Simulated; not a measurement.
**AlBO3: a line through an energy map**

One line of a two-coordinate grid on AlBO₃ (R-3c, No. 167; 10 atoms in the cell): strain +e along x and -e along y is varied, at engineering shear strain xy = −5.5 %.

Method: DFT PBE, scalar-relativistic, plane waves, PAW.

1 further run of the same task is left out (set aside as unsound or not needed).

## 1. Starting point

It takes space group R-3c (No. 167, trigonal). The conventional cell has a = 4.505 Å, b = 4.505 Å, c = 13.921 Å, α = 90.00°, β = 90.00°, γ = 120.00°. Around Al (site symmetry -3) lie 6 O at 1.95 Å. Around B (site symmetry 32) lie 3 O at 1.39 Å. O (site symmetry 2) has 1 B at 1.39 Å and 2 Al at 1.95 Å as nearest neighbours.

Structure file:

```xyz
10
Lattice="2.2526 1.3005 4.6404 -2.2526 1.3005 4.6404 0.0000 -2.6011 4.6404" Properties=species:S:1:pos:R:3 pbc="T T T"
Al    0.0000    0.0000    6.9606
Al    0.0000    0.0000    0.0000
B     0.0000    0.0000   10.4409
B     0.0000    0.0000    3.4803
O     0.8663   -1.3005    5.8005
O     0.6931    1.4005    5.8005
O    -1.5594   -0.1000    5.8005
O    -0.8663    1.3005    8.1207
O    -0.6931   -1.4005    8.1207
O     1.5594    0.1000    8.1207
```

This cell was relaxed beforehand with the same method: volume 8.16 Å³/atom, gap on the mesh 5.87 eV.

## 2. The scan

The energy is mapped over two homogeneous strains (x along [1 0 0], y along [1 2 0], z along [0 0 1] of the conventional cell).

The axes are (1) engineering shear strain xy: 9 values from −22.0 %; (2) strain +e along x and -e along y: 9 values from −11.00 %.

Nothing else is relaxed (fractional coordinates fixed). Energies count from the relaxed crystal. Points are written as (first, second).

## 3. Grid point (−5.5 %, −11.00 %)

The input, input.yaml:

```yaml
crystal:
  lattice:
    - [1.9690296408, 1.3816383257, 4.6404094437]
    - [-2.0405585882, 1.5055300968, 4.6404094437]
    - [0.0715289474, -2.8871684227, 4.6404094436]
  atoms:
    - { symbol: Al, position: [0.5, 0.5, 0.5] }
    - { symbol: Al, position: [0.0, 0.0, 0.0] }
    - { symbol: B, position: [0.75, 0.75, 0.75] }
    - { symbol: B, position: [0.25, 0.25, 0.25] }
    - { symbol: O, position: [0.4422870124, 0.0577129876, 0.75] }
    - { symbol: O, position: [0.75, 0.4422870124, 0.0577129876] }
    - { symbol: O, position: [0.0577129876, 0.75, 0.4422870124] }
    - { symbol: O, position: [0.5577129876, 0.9422870124, 0.25] }
    - { symbol: O, position: [0.25, 0.5577129876, 0.9422870124] }
    - { symbol: O, position: [0.9422870124, 0.25, 0.5577129876] }
basis:
  ecutwfc: 520.0
kpoints:
  mp_grid: { grid: [6, 6, 6] }
hamiltonian:
  xc: pbe
scf:
  occupations: { method: gaussian, width: 0.05 }
output:
  forces: true
  stress: true
  eigenvalues: true
  write_density: true
  write_potential: true
  elf: true
  volumetric_format: npy
```

Run with:

```
dft run input.yaml --threads 2 --pin off --max-ram 4096MiB --backend cpu --events-out ev --progress --plain --runs-dir out
```

Log (excerpt; [...] marks lines left out):

```text
Warning: RAYON_NUM_THREADS=2 ignored (pool sized by the plan → 2); use --threads N
[...]
Pseudopotentials: kind: paw
Pseudopotential: Al, paw, valence charge 3, recommended cutoff 420 eV (normal), Al.paw
Pseudopotential: B, paw, valence charge 3, recommended cutoff 420 eV (normal), B.paw
Pseudopotential: O, paw, valence charge 6, recommended cutoff 420 eV (normal), O.paw
Functional definition: PBE
[...]
Crystal: 10 atoms, lattice volume = 80.517 Å³
Basis set: ecut = 520 eV, 2173 PW (Γ), exchange–correlation on 80×80×90 points (8 copies of the dense FFT grid, shifted against one another)
Bands: 34, of which v1, the nominal top of the filled ones, is band 24 counted from 1 (23 counted from 0)
Symmetry: 2 space group operations
Space group: P-1 (ITA 2), of the structure as read, at distance tolerance 4.3e-5 Å
k-points: 112 of 216
[...]
SCF iter   1: F=—  HF=-4800.536824 eV  |F-HF|=—  |Δ(HF+E_count)|=         —  Δρ=2.37e-3  dr2=1.39e-3  ethr=1.77e-3  ⟨swp⟩=7.0  Hψ=19331  notcnv=0  defer=96
[...]
SCF iter   7: F=-4800.540783 eV  HF=-4800.540783 eV  |F-HF|=3.91e-11  |Δ(HF+E_count)|=   1.28e-8  Δρ=4.35e-6  dr2=6.64e-9  ethr=2.08e-10  ⟨swp⟩=8.0  Hψ=20455  notcnv=0
[...]
SCF converged after 7 iterations
Free energy (F): -4800.540783 eV
[...]
E sigma→0 (E₀):  -4800.540783 eV
Fermi energy:    10.170980 eV
[...]
--- Forces (eV/Å), atoms counted from 1 ---
  atom   1  Al     0.00000000     0.00000000     0.00000000
  atom   2  Al     0.00000000     0.00000000     0.00000000
  atom   3  B      6.26464344    -0.43127621    -0.00484017
  atom   4  B     -6.26464344     0.43127621     0.00484017
  atom   5  O     -6.16346094    -0.48131091    -0.17091470
  atom   6  O     -0.42362042     1.60986541     0.15867971
  atom   7  O      0.60945148    -1.14480097    -0.01832199
  atom   8  O      6.16346094     0.48131091     0.17091470
[...]
--- Stress (GPa, compression-positive) ---
       65.005482      14.462228       1.508740
       14.462266     -30.089669       4.972336
        1.508736       4.972364       3.626074
  P = ⅓ Tr σ = 12.8473 GPa (128.473 kbar)
--- Band table (eV; the first three rows and the last of 112) ---
[...]
```

Wall time 14 s (2 threads of Arm Neoverse V2, shared host); peak memory 0.57 GiB.

Density in a lattice plane of the grid's cell (edges 5.23 and 5.47 Å, at 0.250 of the third edge), which holds B and O.

Ten even steps from '0' (0.06 e/Å³) to '9' (7.17 e/Å³):
```
0000000000000000000000
0000000000000000000000
0000000000000000000000
0000000000000000000000
0000001110000000000000
0000001111000000012211
1000000111000000013553
4100000000000000013798
7410000000000000002589
8520000000000000000257
4421000000000000000013
1221100000000000000001
0111100000000000000000
0000000000000000000000
0000000000000000000000
0000000000000000000000
0000000000000000011100
0000000000000000011110
0000000000000000001111
0000000000000000000111
```
Columns run along the first of these edges and rows up along the second, over one cell in 22 and 20 even steps from the bottom left corner. Atoms in the plane (fractional): B at (0.25, 0.25), O at (0.94, 0.56).

ELF in the same plane.

Values, 12 rows by 12 columns:
```
0.39 0.10 0.10 0.15 0.06 0.09 0.12 0.06 0.04 0.08 0.26 0.50
0.11 0.10 0.32 0.60 0.46 0.14 0.06 0.05 0.05 0.19 0.25 0.14
0.19 0.07 0.37 0.75 0.81 0.65 0.20 0.06 0.18 0.55 0.74 0.65
0.76 0.20 0.11 0.58 0.82 0.84 0.65 0.15 0.30 0.75 0.79 0.81
0.71 0.66 0.11 0.13 0.56 0.77 0.76 0.35 0.16 0.74 0.79 0.40
0.50 0.78 0.45 0.05 0.06 0.30 0.43 0.28 0.08 0.38 0.79 0.68
0.77 0.86 0.69 0.25 0.07 0.03 0.06 0.07 0.07 0.08 0.31 0.64
0.45 0.71 0.44 0.14 0.29 0.13 0.03 0.06 0.15 0.18 0.09 0.14
0.06 0.26 0.11 0.00 0.16 0.36 0.10 0.10 0.38 0.51 0.44 0.15
0.20 0.07 0.19 0.13 0.14 0.31 0.18 0.08 0.43 0.73 0.75 0.64
0.61 0.10 0.07 0.24 0.30 0.25 0.15 0.08 0.21 0.74 0.85 0.83
0.65 0.16 0.03 0.05 0.16 0.19 0.13 0.07 0.07 0.38 0.79 0.84
```
Columns run along the first of these edges and rows up along the second, over one cell in 12 and 12 even steps from the bottom left corner. Atoms in the plane (fractional): B at (0.25, 0.25), O at (0.94, 0.56).

Both are smooth fields of the valence electrons: close to the nuclei they are not physical.

Outside the cores ELF peaks at 0.88 on the O–Al line, 0.7 Å from O; 0.87 on the B–O line, 0.6 Å from B; 0.87 on the O–B line, 0.7 Å from O.

That is 294 meV/atom from the zero.

## 4. Point (−5.5 %, −8.25 %)

Edit input.yaml of step 3 so:

```diff
@@ -2,5 +2,5 @@
   lattice:
-    - [1.9690296408, 1.3816383257, 4.6404094437]
-    - [-2.0405585882, 1.5055300968, 4.6404094437]
-    - [0.0715289474, -2.8871684227, 4.6404094436]
+    - [2.0309755264, 1.345873852, 4.6404094437]
+    - [-2.1025044738, 1.4697656231, 4.6404094437]
+    - [0.0715289474, -2.8156394753, 4.6404094436]
   atoms:
@@ -28,5 +28 @@
   eigenvalues: true
-  write_density: true
-  write_potential: true
-  elf: true
-  volumetric_format: npy
```

Run with:

```
dft run input.yaml --threads 2 --pin off --max-ram 4096MiB --backend cpu --events-out ev --progress --plain --runs-dir out
```

Log (excerpt; [...] marks lines left out):

```text
[...]
SCF converged after 6 iterations
Free energy (F): -4801.748034 eV
[...]
E sigma→0 (E₀):  -4801.748034 eV
Fermi energy:    10.146566 eV
[...]
--- Forces (eV/Å), atoms counted from 1 ---
  atom   1  Al     0.00000000     0.00000000     0.00000000
  atom   2  Al     0.00000000     0.00000000     0.00000000
  atom   3  B      4.09855964    -0.52274265    -0.00283305
  atom   4  B     -4.09855964     0.52274265     0.00283305
  atom   5  O     -3.97896217    -0.47841872    -0.14892571
  atom   6  O     -0.36344552     1.43496625     0.05285661
  atom   7  O      0.64117008    -0.84569886     0.07966124
  atom   8  O      3.97896217     0.47841872     0.14892571
[...]
--- Stress (GPa, compression-positive) ---
       46.112665      13.957573       1.444121
       13.957607     -25.939773       3.759846
        1.444108       3.759858       1.983897
  P = ⅓ Tr σ = 7.3856 GPa (73.856 kbar)
--- Band table (eV; the first three rows and the last of 112) ---
[...]
```

Run time: 8.6 s. Hardware: 2 threads of Arm Neoverse V2, shared host; peak memory 0.58 GiB.

Energy on the map's scale: 174 meV/atom.

## 5. The run at (−5.5 %, −5.50 %)

Edit input.yaml of step 4 so:

```diff
@@ -2,5 +2,5 @@
   lattice:
-    - [2.0309755264, 1.345873852, 4.6404094437]
-    - [-2.1025044738, 1.4697656231, 4.6404094437]
-    - [0.0715289474, -2.8156394753, 4.6404094436]
+    - [2.092921412, 1.3101093783, 4.6404094437]
+    - [-2.1644503594, 1.4340011494, 4.6404094437]
+    - [0.0715289474, -2.7441105279, 4.6404094436]
   atoms:
```

Run with:

```
dft run input.yaml --threads 2 --pin off --max-ram 4096MiB --backend cpu --events-out ev --progress --plain --runs-dir out
```

Log (excerpt; [...] marks lines left out):

```text
[...]
SCF converged after 6 iterations
Free energy (F): -4802.608584 eV
[...]
E sigma→0 (E₀):  -4802.608584 eV
Fermi energy:    10.092039 eV
[...]
--- Forces (eV/Å), atoms counted from 1 ---
  atom   1  Al     0.00000000     0.00000000     0.00000000
  atom   2  Al     0.00000000     0.00000000     0.00000000
  atom   3  B      2.38132816    -0.65202863    -0.00125238
  atom   4  B     -2.38132816     0.65202863     0.00125238
  atom   5  O     -2.28765608    -0.45350412    -0.12340321
  atom   6  O     -0.35777260     1.19222608     0.00111449
  atom   7  O      0.63921626    -0.45265154     0.11549881
  atom   8  O      2.28765608     0.45350412     0.12340321
[...]
--- Stress (GPa, compression-positive) ---
       29.334809      13.437032       1.387555
       13.437050     -19.416859       2.537131
        1.387538       2.537128       0.922699
  P = ⅓ Tr σ = 3.6135 GPa (36.135 kbar)
--- Band table (eV; the first three rows and the last of 112) ---
[...]
```

Run time: 8.8 s. Hardware: 2 threads of Arm Neoverse V2, shared host; peak memory 0.58 GiB.

That is 87 meV/atom from the zero.

## 6. The run at (−5.5 %, −2.75 %)

Edit input.yaml of step 5 so:

```diff
@@ -2,5 +2,5 @@
   lattice:
-    - [2.092921412, 1.3101093783, 4.6404094437]
-    - [-2.1644503594, 1.4340011494, 4.6404094437]
-    - [0.0715289474, -2.7441105279, 4.6404094436]
+    - [2.1548672975, 1.2743449046, 4.6404094437]
+    - [-2.2263962449, 1.3982366757, 4.6404094437]
+    - [0.0715289474, -2.6725815805, 4.6404094436]
   atoms:
```

Run with:

```
dft run input.yaml --threads 2 --pin off --max-ram 4096MiB --backend cpu --events-out ev --progress --plain --runs-dir out
```

Log (excerpt; [...] marks lines left out):

```text
Warning: RAYON_NUM_THREADS=2 ignored (pool sized by the plan → 2); use --threads N
[...]
[... 5 set-up lines as earlier in the session ...]
[...]
Crystal: 10 atoms, lattice volume = 81.442 Å³
Basis set: ecut = 520 eV, 2173 PW (Γ), exchange–correlation on 80×80×80 points (8 copies of the dense FFT grid, shifted against one another)
Bands: 34, of which v1, the nominal top of the filled ones, is band 24 counted from 1 (23 counted from 0)
[... 2 set-up lines as earlier in the session ...]
k-points: 112 of 216
[...]
SCF iter   6: F=-4803.129213 eV  HF=-4803.129213 eV  |F-HF|=3.39e-8  |Δ(HF+E_count)|=   1.13e-7  Δρ=1.07e-5  dr2=7.17e-8  ethr=2.08e-10  ⟨swp⟩=11.0  Hψ=17602  notcnv=0
[...]
SCF converged after 6 iterations
Free energy (F): -4803.129213 eV
[...]
E sigma→0 (E₀):  -4803.129213 eV
Fermi energy:    10.010241 eV
[...]
--- Forces (eV/Å), atoms counted from 1 ---
  atom   1  Al     0.00000000     0.00000000     0.00000000
  atom   2  Al     0.00000000     0.00000000     0.00000000
  atom   3  B      1.01013491    -0.81340438    -0.00023385
  atom   4  B     -1.01013491     0.81340438     0.00023385
  atom   5  O     -0.99029563    -0.41198955    -0.09480941
  atom   6  O     -0.39292320     0.87777001    -0.00715279
  atom   7  O      0.61901408     0.03656884     0.10074399
  atom   8  O      0.99029563     0.41198955     0.09480941
[...]
--- Stress (GPa, compression-positive) ---
       14.427233      12.931439       1.337063
       12.931432     -10.526471       1.294152
        1.337048       1.294139       0.342763
  P = ⅓ Tr σ = 1.4145 GPa (14.145 kbar)
--- Band table (eV; the first three rows and the last of 112) ---
[...]
```

It took 9.8 s on 2 threads of Arm Neoverse V2, shared host; peak memory 0.58 GiB.

On the map this point reads 35 meV/atom.

## 7. The run at (−5.5 %, 0.00 %)

Edit input.yaml of step 6 so:

```diff
@@ -2,5 +2,5 @@
   lattice:
-    - [2.1548672975, 1.2743449046, 4.6404094437]
-    - [-2.2263962449, 1.3982366757, 4.6404094437]
-    - [0.0715289474, -2.6725815805, 4.6404094436]
+    - [2.2168131831, 1.2385804309, 4.6404094437]
+    - [-2.2883421305, 1.362472202, 4.6404094437]
+    - [0.0715289474, -2.6010526331, 4.6404094436]
   atoms:
```

Run with:

```
dft run input.yaml --threads 2 --pin off --max-ram 4096MiB --backend cpu --events-out ev --progress --plain --runs-dir out
```

Log (excerpt; [...] marks lines left out):

```text
Warning: RAYON_NUM_THREADS=2 ignored (pool sized by the plan → 2); use --threads N
[...]
[... 5 set-up lines as earlier in the session ...]
[...]
Crystal: 10 atoms, lattice volume = 81.504 Å³
Basis set: ecut = 520 eV, 2199 PW (Γ), exchange–correlation on 80×80×80 points (8 copies of the dense FFT grid, shifted against one another)
Bands: 34, of which v1, the nominal top of the filled ones, is band 24 counted from 1 (23 counted from 0)
[... 2 set-up lines as earlier in the session ...]
k-points: 112 of 216
[...]
SCF iter   6: F=-4803.308563 eV  HF=-4803.308563 eV  |F-HF|=5.70e-8  |Δ(HF+E_count)|=   1.09e-7  Δρ=1.22e-5  dr2=8.68e-8  ethr=2.08e-10  ⟨swp⟩=10.8  Hψ=17493  notcnv=0
[...]
SCF converged after 6 iterations
Free energy (F): -4803.308563 eV
[...]
E sigma→0 (E₀):  -4803.308563 eV
Fermi energy:    9.961313 eV
[...]
--- Forces (eV/Å), atoms counted from 1 ---
  atom   1  Al     0.00000000     0.00000000     0.00000000
  atom   2  Al     0.00000000     0.00000000     0.00000000
  atom   3  B     -0.09851498    -1.00118347     0.00011710
  atom   4  B      0.09851498     1.00118347    -0.00011710
  atom   5  O     -0.00615888    -0.35793944    -0.06361240
  atom   6  O     -0.45652609     0.48716623     0.01819268
  atom   7  O      0.59382636     0.62338483     0.04602441
  atom   8  O      0.00615888     0.35793944     0.06361240
[...]
--- Stress (GPa, compression-positive) ---
        1.198118      12.458267       1.291566
       12.458234       0.744858       0.021365
        1.291559       0.021350       0.173314
  P = ⅓ Tr σ = 0.7054 GPa (7.054 kbar)
--- Band table (eV; the first three rows and the last of 112) ---
[...]
```

It took 10 s on 2 threads of Arm Neoverse V2, shared host; peak memory 0.58 GiB.

On the map this point reads 17 meV/atom.

## 8. Grid point (−5.5 %, 2.75 %)

Edit input.yaml of step 7 so:

```diff
@@ -2,5 +2,5 @@
   lattice:
-    - [2.2168131831, 1.2385804309, 4.6404094437]
-    - [-2.2883421305, 1.362472202, 4.6404094437]
-    - [0.0715289474, -2.6010526331, 4.6404094436]
+    - [2.2787590686, 1.2028159572, 4.6404094437]
+    - [-2.350288016, 1.3267077283, 4.6404094437]
+    - [0.0715289474, -2.5295236857, 4.6404094436]
   atoms:
```

Run with:

```
dft run input.yaml --threads 2 --pin off --max-ram 4096MiB --backend cpu --events-out ev --progress --plain --runs-dir out
```

Log (excerpt; [...] marks lines left out):

```text
[...]
SCF converged after 6 iterations
Free energy (F): -4803.137687 eV
[...]
E sigma→0 (E₀):  -4803.137687 eV
Fermi energy:    9.995017 eV
[...]
--- Forces (eV/Å), atoms counted from 1 ---
  atom   1  Al     0.00000000     0.00000000     0.00000000
  atom   2  Al     0.00000000     0.00000000     0.00000000
  atom   3  B     -1.01283904    -1.20963541    -0.00023427
  atom   4  B      1.01283904     1.20963541     0.00023427
  atom   5  O      0.73137000    -0.29424429    -0.03031920
  atom   6  O     -0.53807672     0.01551733     0.06825971
  atom   7  O      0.57432872     1.30830293    -0.03915827
  atom   8  O     -0.73137000     0.29424429     0.03031920
[...]
--- Stress (GPa, compression-positive) ---
      -10.504577      12.022614       1.250852
       12.022564      14.446706      -1.293720
        1.250855      -1.293730       0.367555
  P = ⅓ Tr σ = 1.4366 GPa (14.366 kbar)
--- Band table (eV; the first three rows and the last of 112) ---
[...]
```

Run time: 10 s. Hardware: 2 threads of Arm Neoverse V2, shared host; peak memory 0.58 GiB.

That is 35 meV/atom from the zero.

[end of part 1 of 2]
